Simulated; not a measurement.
# MgB2: stress in a strained cell

Aim: deform MgB2 (equal xx and yy strain of +2 %) and compute stress, forces and field gradients with LAPW, PAW and all-electron datasets made for the crystal.

Program: an electronic-structure code. Level of theory: DFT LDA, scalar-relativistic. These are calculated values, not measurements.

**1. The structure to begin with**

It takes space group P6/mmm (No. 191, hexagonal). The conventional cell has a = 3.085 Å, b = 3.085 Å, c = 3.523 Å, α = 90.00°, β = 90.00°, γ = 120.00°. Around Mg (site symmetry 6/mmm) lie 12 B at 2.51 Å. B (site symmetry -6m2) has 3 B at 1.78 Å and 6 Mg at 2.51 Å as nearest neighbours.

As a file:

```cif
data_structure
_symmetry_space_group_name_H-M 'P 1'
_symmetry_Int_Tables_number 1
_cell_length_a 3.0850
_cell_length_b 3.0850
_cell_length_c 3.5230
_cell_angle_alpha 90.000
_cell_angle_beta 90.000
_cell_angle_gamma 120.000
_cell_volume 29.04
loop_
_atom_site_label
_atom_site_type_symbol
_atom_site_fract_x
_atom_site_fract_y
_atom_site_fract_z
_atom_site_occupancy
Mg1 Mg 0.00000 0.00000 0.00000 1
B1 B 0.33333 0.66667 0.50000 1
B2 B 0.66667 0.33333 0.50000 1
```

Atoms are numbered in the order of the input: Mg1, B2, B3.

**2. The deformed structure**

Space group P6/mmm before, P6/mmm after.

**3. All-electron LAPW**

input.yaml reads:

```yaml
crystal:
  lattice:
    - [3.1467007196, 0.0, 0.0]
    - [-1.5733503599, 2.7251227613, 0.0]
    - [0.0, 0.0, 3.523]
  atoms:
    - { symbol: Mg, position: [0.0, 0.0, 0.0] }
    - { symbol: B, position: [0.3333333333, 0.6666666667, 0.5] }
    - { symbol: B, position: [0.6666666667, 0.3333333333, 0.5] }
kpoints:
  mp_grid: { grid: [12, 12, 9] }
  band_path:
    path:
      - [0.0, 0.0, 0.0]
      - [0.5, 0.0, 0.0]
      - [0.3333333333, 0.3333333333, 0.0]
      - [0.0, 0.0, 0.0]
      - [0.0, 0.0, 0.5]
      - [0.5, 0.0, 0.5]
      - [0.3333333333, 0.3333333333, 0.5]
      - [0.0, 0.0, 0.5]
      - [0.5, 0.0, 0.5]
    npoints: 5
scf:
  occupations: { method: fermi_dirac, width: 0.05 }
hamiltonian:
  xc: lda
  pseudopotentials: { kind: all_electron, lapw: { basis_error: 0.0005 } }
output:
  forces: true
  stress: true
  eigenvalues: true
```

Command:

```console
dft run input.yaml --threads 1 --pin off --max-ram 6144MiB --backend cpu --events-out ev --progress --plain --runs-dir out
```

Standard output:

```text
LAPW: plane waves up to 9.120 Å⁻¹, error target 5.0e-4 eV per atom; small_component_spin mean_spin; B in spheres of 0.908 Å, 5 of its electrons in bands, Dirac shells []; Mg in spheres of 1.104 Å, 10 of its electrons in bands, Dirac shells []
Engine: dft
Pseudopotentials: kind: all_electron
Pseudopotential: Mg, LAPW, valence charge 10, Koelling and Harmon's equation, gaussian nucleus
Pseudopotential: B, LAPW, valence charge 5, Koelling and Harmon's equation, gaussian nucleus
Functional definition: SPW92
  exchange = slater_x
  correlation = pw_c
Crystal: 3 atoms, lattice volume = 30.210 Å³
Basis set: ecut = 316.88169090579123 eV, 389 PW (Γ), exchange–correlation at level 2
Bands: 14, of which v1, the nominal top of the filled ones, is band 10 counted from 1 (9 counted from 0)
Symmetry: 24 space group operations
Space group: P6/mmm (ITA 191), of the structure as read, at distance tolerance 3.1e-5 Å
k-points: 95 of 1296
Non-local potential: Mg, projectors of the file, none
Non-local potential: B, projectors of the file, none
Initial density: superposition of atomic densities (chi_scale 0.1, normalization cell, long waves kept (reshape's long-wave potential 0.00 eV rms))
Initial wavefunctions: plane waves of lowest kinetic energy (no species holds an atomic orbital)
Functional: x = slater, c = lda
iter 1 solved again at ethr=1.90e-2 eV; its pass at ethr=1.00e-1 eV (dr2=3.81e0 eV) is discarded
SCF iter   1: F=—  HF=-6771.365382 eV  |F-HF|=—  |Δ(HF+E_count)|=         —  Δρ=8.06e-2  dr2=3.81e0  ethr=1.90e-2  ⟨swp⟩=2.0  Hψ=9632  notcnv=0
preconditioner: auto → none  [insulator: Δε(μ)=0.264 eV  Ē_g=11.352 eV  σ=0.050 eV  W_gap=0.60  n_scr=8 (ndim 8)  ℏωp=19.1 eV  f_vac=0.000  D(μ)=0.51/eV (n_scr^D=0)  ε∞_Penn≈3.8]
iter 2 solved again at ethr=1.66e-4 eV; its pass at ethr=1.90e-2 eV (dr2=3.31e-2 eV) is discarded
SCF iter   2: F=—  HF=-6769.757250 eV  |F-HF|=—  |Δ(HF+E_count)|=    1.61e0  Δρ=1.30e-2  dr2=3.31e-2  ethr=1.66e-4  ⟨swp⟩=2.2  Hψ=7238  notcnv=0
SCF iter   3: F=—  HF=-6769.744664 eV  |F-HF|=—  |Δ(HF+E_count)|=   1.26e-2  Δρ=6.19e-3  dr2=7.19e-3  ethr=1.66e-4  ⟨swp⟩=2.0  Hψ=3255  notcnv=0
SCF iter   4: F=—  HF=-6769.742807 eV  |F-HF|=—  |Δ(HF+E_count)|=   1.86e-3  Δρ=4.30e-4  dr2=2.79e-5  ethr=3.60e-5  ⟨swp⟩=2.0  Hψ=3368  notcnv=0
SCF iter   5: F=—  HF=-6769.742781 eV  |F-HF|=—  |Δ(HF+E_count)|=   2.67e-5  Δρ=9.52e-5  dr2=1.59e-6  ethr=1.40e-7  ⟨swp⟩=2.3  Hψ=3287  notcnv=0
SCF iter   6: F=-6769.742781 eV  HF=-6769.742781 eV  |F-HF|=1.60e-10  |Δ(HF+E_count)|=   4.79e-9  Δρ=5.65e-6  dr2=6.88e-9  ethr=7.95e-9  ⟨swp⟩=2.0  Hψ=3240  notcnv=0
SCF 1 converged in 6 iterations: F = -6769.742781 eV  dr2 = 6.88e-9
NSCF: frozen V_eff on 41 k-points
SCF converged after 6 iterations
Free energy (F): -6769.742781 eV
Harris-Foulkes:  -6769.742781 eV  (|F-HF|=1.60e-10)
Internal energy: -6769.738535 eV  (E = F + TS)
E sigma→0 (E₀):  -6769.740658 eV
Entropy (-TS):   -0.004246 eV (-1.415 meV/atom)
Fermi energy:    8.463576 eV
--- Per-component energies (eV) ---
  E_band       = -949.520181
  E_kinetic    = 6752.865439
  E_xc         = -633.216665
  E_electrostatic = -12889.387309  (all electrons and nuclei)
  E_smearing   = -0.004246  (= −TS)
  E_closure    = 0.000000  (closes the sum)
  E_atoms      = -6752.706543  (free atoms, spherical and without spin; not in F)
  Σ components = -6769.742781   (vs F -6769.742781, Δ=0.00e0)
  Basis errors (estimates in eV, not in F): energy 2.7e-4 per atom: plane waves 2.5e-4 (1.5e-4 summed), levels above the bands 3.8e-76, relativity 3.2e-9, radial functions 1.9e-5, core shells 1.6e-12; eigenvalues (radial functions only) 1.0e-5; not estimated: angular momenta, meshes, grids; target (lapw.basis_error) 5.0e-4; muffin-tin radii B 0.908 Å, Mg 1.104 Å
--- Forces (eV/Å), atoms counted from 1 ---
  atom   1  Mg    -0.00000000    -0.00000000     0.00000000
  atom   2  B      0.00000000     0.00000000    -0.00000000
  atom   3  B     -0.00000000    -0.00000000     0.00000000
  max |Σ_I F_I| component: 2.78e-17 eV/Å
--- Stress (GPa, compression-positive) ---
      -16.461370      -0.000000       0.000000
        0.000000     -16.461370       0.000000
        0.000000       0.000000      -7.124755
  P = ⅓ Tr σ = -13.3492 GPa (-133.492 kbar)
--- Band table (eV; the first three rows and the last of 95) ---
  k-point 0: bands = ["-161.7500", "-161.7388", "-65.9992", "-33.4153", "-33.4153", "-33.4071", "-3.5194", "5.8809", "8.7498", "8.7498", "10.4021", "14.4135", "14.4135", "15.9854"]
  k-point 1: bands = ["-161.7500", "-161.7388", "-65.9992", "-33.4152", "-33.4152", "-33.4080", "-3.4117", "5.0781", "8.7918", "8.7918", "11.4482", "14.4552", "14.4552", "15.9816"]
  k-point 2: bands = ["-161.7500", "-161.7388", "-65.9991", "-33.4151", "-33.4151", "-33.4101", "-3.1041", "3.6410", "8.9018", "8.9018", "13.6062", "14.5659", "14.5659", "15.9713"]
  k-point 94: bands = ["-161.7444", "-161.7444", "-65.9960", "-33.4370", "-33.4370", "-33.4083", "2.3046", "2.3046", "3.5063", "6.6630", "6.6630", "11.8429", "19.5405", "19.6464"]
```

Wall time 7.1 s (1 thread of Intel Xeon 6975P-C (Granite Rapids), shared host); peak memory 0.36 GiB.

Result: pressure -13.35 GPa; no gap.

**4. PAW on the default files**

input.yaml reads:

```yaml
crystal:
  lattice:
    - [3.1467007196, 0.0, 0.0]
    - [-1.5733503599, 2.7251227613, 0.0]
    - [0.0, 0.0, 3.523]
  atoms:
    - { symbol: Mg, position: [0.0, 0.0, 0.0] }
    - { symbol: B, position: [0.3333333333, 0.6666666667, 0.5] }
    - { symbol: B, position: [0.6666666667, 0.3333333333, 0.5] }
kpoints:
  mp_grid: { grid: [12, 12, 9] }
scf:
  occupations: { method: fermi_dirac, width: 0.05 }
hamiltonian:
  xc: lda
  pseudopotentials: { kind: paw }
output:
  forces: true
  stress: true
  eigenvalues: true
  efg: { contact_densities: true }
  write_density: true
  write_potential: true
  elf: true
  volumetric_format: npy
```

Command:

```console
dft run input.yaml --threads 1 --pin off --max-ram 6144MiB --backend cpu --events-out ev --progress --plain --runs-dir out
```

Standard output:

```text
[... 1 set-up line as earlier in the session ...]
Pseudopotentials: kind: paw
Pseudopotential: Mg, paw, valence charge 10, recommended cutoff 420 eV (normal)
Pseudopotential: B, paw, valence charge 3, recommended cutoff 420 eV (normal)
[... 3 set-up lines as earlier in the session ...]
Crystal: 3 atoms, lattice volume = 30.210 Å³
Basis set: ecut = 420 eV, 563 PW (Γ)
Bands: 12, of which v1, the nominal top of the filled ones, is band 8 counted from 1 (7 counted from 0)
[... 2 set-up lines as earlier in the session ...]
k-points: 95 of 1296
Non-local potential: Mg, projectors of the file, l = 0: 3, l = 1: 2, l = 2: 1
Non-local potential: B, projectors of the file, l = 0: 2, l = 1: 2, l = 2: 1
PAW form: soft (Blöchl's): semilocal exchange-correlation on the pseudo side does not see the compensation charge
PAW frozen core: Mg, regenerated for the run's functional, and the local potential with it (the file was generated under x = pbe(κ = 0.804, μ = 0.2195149727645171), c = pbe(β = 0.06672455060314922))
PAW frozen core: B, regenerated for the run's functional, and the local potential with it (the file was generated under x = pbe(κ = 0.804, μ = 0.2195149727645171), c = pbe(β = 0.06672455060314922))
PAW one-centre angular grid: Mg, 110 points (default); XC on 64 Gauss nodes
PAW one-centre angular grid: B, 110 points (default); XC on 64 Gauss nodes
Initial density: superposition of atomic densities (neutral atoms: chi_scale 0, normalization atom), corrected by the library's trained network
Initial wavefunctions: pseudopotential atomic-orbital guess
[... 1 set-up line as earlier in the session ...]
SCF iter   1: F=—  HF=-2201.484481 eV  |F-HF|=—  |Δ(HF+E_count)|=         —  Δρ=6.43e-3  dr2=5.03e-3  ethr=1.77e-3  ⟨swp⟩=5.3  Hψ=6120  notcnv=0
preconditioner: auto → none  [metal: Δε(μ)=0.044 eV  Ē_g=10.746 eV  σ=0.050 eV  W_gap=0.22  n_scr=8 (ndim 8)  ℏωp=19.1 eV  f_vac=0.000  D(μ)=0.50/eV (n_scr^D=0)  sad-step TF]
SCF iter   2: F=—  HF=-2201.481066 eV  |F-HF|=—  |Δ(HF+E_count)|=   3.42e-3  Δρ=2.92e-3  dr2=1.58e-3  ethr=3.14e-5  ⟨swp⟩=2.0  Hψ=2947  notcnv=0  defer=1
SCF iter   3: F=—  HF=-2201.480495 eV  |F-HF|=—  |Δ(HF+E_count)|=   5.70e-4  Δρ=6.88e-4  dr2=1.06e-4  ethr=9.90e-6  ⟨swp⟩=2.6  Hψ=1946  notcnv=0  defer=1
SCF iter   4: F=—  HF=-2201.480470 eV  |F-HF|=—  |Δ(HF+E_count)|=   2.56e-5  Δρ=1.79e-4  dr2=1.03e-5  ethr=6.64e-7  ⟨swp⟩=2.0  Hψ=1425  notcnv=0  defer=1
SCF iter   5: F=—  HF=-2201.480469 eV  |F-HF|=—  |Δ(HF+E_count)|=   9.51e-7  Δρ=2.18e-5  dr2=1.07e-7  ethr=6.45e-8  ⟨swp⟩=2.0  Hψ=1345  notcnv=0  defer=1
SCF iter   6: F=-2201.480469 eV  HF=-2201.480469 eV  |F-HF|=2.79e-10  |Δ(HF+E_count)|=   1.52e-8  Δρ=1.61e-6  dr2=3.02e-10  ethr=6.25e-10  ⟨swp⟩=7.4  Hψ=5914  notcnv=0
SCF 1 converged in 6 iterations: F = -2201.480469 eV  dr2 = 3.02e-10
SCF converged after 6 iterations
Free energy (F): -2201.480469 eV
Harris-Foulkes:  -2201.480469 eV  (|F-HF|=2.79e-10)
Internal energy: -2201.476227 eV  (E = F + TS)
E sigma→0 (E₀):  -2201.478348 eV
Entropy (-TS):   -0.004242 eV (-1.414 meV/atom)
Fermi energy:    8.505124 eV
--- Per-component energies (eV) ---
  E_band       = -301.992820
  E_kinetic    = 171.830662
  E_local      = -1539.820095  (includes V_loc(G=0)·N_el)
  E_nonlocal   = 119.649628
  E_hartree    = 546.976012
  E_xc         = -92.766568
  E_vxc        = -113.603069  (∫ρ·V_xc dr)
  E_paw        = -415.819366  (= ΣΔE_a)
  E_vpaw       = -34.002139  (= ΣTr[D̂ρ^β])
  E_aug_tail   = -0.000012  (compensation charges beyond the density's cutoff)
  E_ewald      = -991.768635
  E_core_change = 0.242148  (= ΣΔE_core)
  E_smearing   = -0.004242  (= −TS)
  E_closure    = 0.000000  (closes the sum)
  Σ components = -2201.480469   (vs F -2201.480469, Δ=0.00e0)
--- Forces (eV/Å), atoms counted from 1 ---
  atom   1  Mg     0.00000000     0.00000000     0.00000000
  atom   2  B      0.00000000     0.00000000     0.00000000
  atom   3  B     -0.00000000    -0.00000000    -0.00000000
  max |Σ_I F_I| component: 1.85e-17 eV/Å
--- Stress (GPa, compression-positive) ---
      -16.435708      -0.000000       0.000000
       -0.000000     -16.435708       0.000000
        0.000000       0.000000      -7.161340
  P = ⅓ Tr σ = -13.3443 GPa (-133.443 kbar)
--- PAW observables at the nuclei: V_zz in 10²¹ V/m², potentials from the cell's mean, atoms counted from 1 ---
  atom   1  Mg V_zz =    -0.232829   η = 0.0000   by run symmetry: allowed
            electrostatic potential = -1101.892679 V   contact ρ = 7714.327626 e/Å³
  atom   2  B  V_zz =    +1.676617   η = 0.0000   by run symmetry: allowed
            electrostatic potential = -325.179862 V   contact ρ = 475.797821 e/Å³
  atom   3  B  V_zz =    +1.676617   η = 0.0000   by run symmetry: allowed
            electrostatic potential = -325.179862 V   contact ρ = 475.797821 e/Å³
--- Band table (eV; the first three rows and the last of 95) ---
  k-point 0: bands = ["-65.9661", "-33.3903", "-33.3903", "-33.3802", "-3.4806", "5.9219", "8.7922", "8.7922", "10.4414", "14.4542", "14.4542", "16.0236"]
  k-point 1: bands = ["-65.9660", "-33.3903", "-33.3903", "-33.3811", "-3.3727", "5.1194", "8.8342", "8.8342", "11.4870", "14.4960", "14.4960", "16.0201"]
  k-point 2: bands = ["-65.9659", "-33.3901", "-33.3901", "-33.3832", "-3.0647", "3.6824", "8.9440", "8.9440", "13.6436", "14.6065", "14.6065", "16.0103"]
  k-point 94: bands = ["-65.9628", "-33.4120", "-33.4120", "-33.3814", "2.3458", "2.3458", "3.5480", "6.7040", "6.7040", "11.8795", "19.5791", "19.6855"]
```

It took 2.1 s on 1 thread of Intel Xeon 6975P-C (Granite Rapids), shared host; peak memory 0.39 GiB.

In short: pressure -13.34 GPa; no gap; Vzz Mg1 -0.23 (η = 0.00), B2 1.68 (η = 0.00) (10²¹ V/m²).

Density in a lattice plane of the grid's cell (edges 3.15 and 3.15 Å, at 0.500 of the third edge), which holds B.

Ten even steps from ' ' (0.10 e/Å³) to '@' (0.84 e/Å³):
```
        ..::--==**##%%@@@@%%##++==--::..        
    ....::--==++##%%@@@@@@%%**++==::....        
  ....::--==++##%%@@@@@@@@##**++--::......      
..::::--==**####%%%%%%%%%%##**==--::::..........
::--==++**##%%##**++**##%%##**++==--::::::..::::
====++**######==----++##%%##**++==------::::----
++**##%%%%##++----==**%%@@%%##**++============++
####%%@@@@%%++==++**%%@@@@%%##******++++++******
%%@@@@@@@@%%######@@@@@@@@%%%%%%############%%%%
@@@@@@@@%%%%%%%%%%@@@@@@@@@@@@@@%%%%%%%%%%@@@@@@
%%%%%%############%%%%%%@@@@@@@@######%%@@@@@@@@
##******++++++******##%%@@@@%%**++==++%%@@@@%%##
++++============++**##%%@@%%**==----++##%%%%##**
==----::::------==++**##%%##++----==######**++==
::::::..::::::--==++**##%%##**++**##%%##**++==--
............::::--==**##%%%%%%%%%%####**==--::::
        ......::--++**##@@@@@@@@%%##++==--::....
          ....::==++**%%@@@@@@%%##++==--::....  
          ..::--==++##%%@@@@%%##**==--::..      
        ....::--++**##%%@@%%##**++--::....      
```
Columns run along the first of these edges and rows up along the second, over one cell in 24 and 20 even steps from the bottom left corner. Atoms in the plane (fractional): B at (0.33, 0.67), B at (0.67, 0.33).

ELF in the same plane.

Ten even steps from '0' (0.01) to '9' (0.92):
```
011234678999999876432100
112345678888888765432111
223456666666666665432111
345565543333456665433223
566665310001356666544444
777753100002467777655556
888853000014688887666677
999852000146899987666788
999853112479999976556789
999864346899999864346899
998765567999997421135899
988766678999864100025899
877666678888641000035888
765555677776420000135777
544444566665310001356666
332233456665433334556554
211123456666666666665432
111123456788888887654321
000123467899999987643211
001124578999999987542110
```
Columns run along the first of these edges and rows up along the second, over one cell in 24 and 20 even steps from the bottom left corner. Atoms in the plane (fractional): B at (0.33, 0.67), B at (0.67, 0.33).

Both are smooth fields of the valence electrons: close to the nuclei they are not physical.

The highest ELF values outside the cores: 0.92 on the B–B line, 0.9 Å from B.

(Part 1 of 2 ends here.)
